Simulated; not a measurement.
Program: an electronic-structure code.

Input:

```yaml
crystal:
  lattice:
    - [5.883836, 0.0, 0.0]
    - [2.941918, 5.095551, 0.0]
    - [0.0, 0.0, 18.005164]
  atoms:
    - { symbol: Mg, position: [0.0, 0.0, 0.0555396] }
    - { symbol: O, position: [0.3333333, 0.8333333, 0.1222445] }
    - { symbol: Mg, position: [0.0, 0.5, 0.0555396] }
    - { symbol: O, position: [0.3333333, 0.3333333, 0.1222445] }
    - { symbol: Mg, position: [0.5, 0.0, 0.0555396] }
    - { symbol: O, position: [0.8333333, 0.8333333, 0.1222445] }
    - { symbol: Mg, position: [0.5, 0.5, 0.0555396] }
    - { symbol: O, position: [0.8333333, 0.3333333, 0.1222445] }
    - { symbol: Mg, position: [0.6661368, 0.66688598, 0.19869158] }
    - { symbol: O, position: [-0.00038192, 0.49950257, 0.25689235] }
    - { symbol: Mg, position: [0.66684171, 0.16690007, 0.19871948] }
    - { symbol: O, position: [1.00056142, 0.9995987, 0.25678781] }
    - { symbol: Mg, position: [0.16688191, 0.66594706, 0.19871698] }
    - { symbol: O, position: [0.50001695, 0.49995988, 0.2570084] }
    - { symbol: Mg, position: [0.16659053, 0.16660211, 0.19866111] }
    - { symbol: O, position: [0.49957898, 0.00058986, 0.25684177] }
    - { symbol: Mg, position: [0.33536016, 0.33006365, 0.33667722] }
    - { symbol: O, position: [0.67084233, 0.16462606, 0.39085989] }
    - { symbol: Mg, position: [0.33052216, 0.83353311, 0.33615675] }
    - { symbol: O, position: [0.66392414, 0.67102796, 0.39073247] }
    - { symbol: Mg, position: [0.83373232, 0.33551915, 0.33646797] }
    - { symbol: O, position: [0.16656086, 0.16546808, 0.39214487] }
    - { symbol: Mg, position: [0.83325061, 0.83336102, 0.33520791] }
    - { symbol: O, position: [0.16483701, 0.66469059, 0.39065669] }
    - { symbol: Si, position: [0.16407248, 0.16286606, 0.56598301] }
    - { symbol: F, position: [-0.09915532, 0.40391006, 0.5404508] }
    - { symbol: F, position: [0.1871956, -0.10058979, 0.54027734] }
    - { symbol: F, position: [0.40549186, 0.18559339, 0.5411676] }
    - { symbol: F, position: [0.16265073, 0.16241758, 0.65366212] }
basis:
  ecutwfc: 500.0
kpoints:
  mp_grid: { grid: [2, 2, 1] }
hamiltonian:
  xc: r2scan
  pseudopotentials: { kind: paw, paw: { folder: soft_1 } }
scf:
  occupations: { method: fermi_dirac, width: 0.02 }
  lower_state_search: "off"
neb:
  images: 7
  f_tol: 0.03
  initial_path: idpp
  max_iterations: 8
  constraints: [{ sites: [0, 1, 2, 3, 4, 5, 6, 7] }]
  final_atoms:
    - { symbol: Mg, position: [0.0, 0.0, 0.05553962] }
    - { symbol: O, position: [0.33333327, 0.83333334, 0.12224453] }
    - { symbol: Mg, position: [-2.0e-08, 0.5, 0.05553962] }
    - { symbol: O, position: [0.33333329, 0.33333334, 0.12224453] }
    - { symbol: Mg, position: [0.49999996, 0.0, 0.05553962] }
    - { symbol: O, position: [0.83333323, 0.83333334, 0.12224453] }
    - { symbol: Mg, position: [0.49999994, 0.5, 0.05553962] }
    - { symbol: O, position: [0.83333325, 0.33333334, 0.12224453] }
    - { symbol: Mg, position: [0.66675079, 0.66676353, 0.1970399] }
    - { symbol: O, position: [-0.0003972, 0.4954893, 0.25751238] }
    - { symbol: Mg, position: [0.66343839, 0.16928059, 0.19840039] }
    - { symbol: O, position: [1.00138365, 1.00123526, 0.25562449] }
    - { symbol: Mg, position: [0.16927568, 0.66328177, 0.19839551] }
    - { symbol: O, position: [0.5031987, 0.50311697, 0.25713029] }
    - { symbol: Mg, position: [0.16682761, 0.16681872, 0.19667464] }
    - { symbol: O, position: [0.49557206, -0.00028929, 0.25747851] }
    - { symbol: Mg, position: [0.32809634, 0.327035, 0.34207232] }
    - { symbol: O, position: [0.67213411, 0.16120348, 0.38425788] }
    - { symbol: Mg, position: [0.32453522, 0.83554513, 0.33396252] }
    - { symbol: O, position: [0.66899732, 0.66951558, 0.38291101] }
    - { symbol: Mg, position: [0.83610763, 0.32459711, 0.33421238] }
    - { symbol: O, position: [0.15934263, 0.15813404, 0.39830169] }
    - { symbol: Mg, position: [0.83649977, 0.83651018, 0.32951327] }
    - { symbol: O, position: [0.16147337, 0.67119496, 0.38408705] }
    - { symbol: Si, position: [0.14013171, 0.13734807, 0.4883587] }
    - { symbol: F, position: [0.70974758, -0.28490146, 0.45748278] }
    - { symbol: F, position: [0.26825193, -0.15185527, 0.51697731] }
    - { symbol: F, position: [0.28276392, 0.27082335, 0.52657905] }
    - { symbol: F, position: [-0.14895865, 0.27412313, 0.51745024] }
  order_check: false
```

Command:

```bash
$ dft run input.yaml --threads 4 --pin off --max-ram 10240MiB --backend cpu --events-out ev --progress --plain --runs-dir out
```

Question: What happens?

Answer: The run ended unconverged.

```
[...]
Error: did not converge after 100 iterations: dr2 = 2.01e0 (threshold 1.00e-7), under the density mixer `msr1`, which `scf.mixing.algorithm: auto` chose by the deck's other keys (type `scf.mixing.algorithm: msr1` to keep it); raise `scf.max_iter`, which need not help a stalled SCF, or adjust the mixing (`scf.mixing`) or, under a smearing, its width (`scf.occupations.width`, in either direction: another width is another result); this run sums exchange and correlation on more points than the …
```

Time and hardware: 3 timed runs behind this (inputs of 29 atoms; 1 unconverged or failed) lasted 4.8 to 21 min of wall time each, on 4 threads of Arm Neoverse V1. The hosts were shared, and the program was a development build.
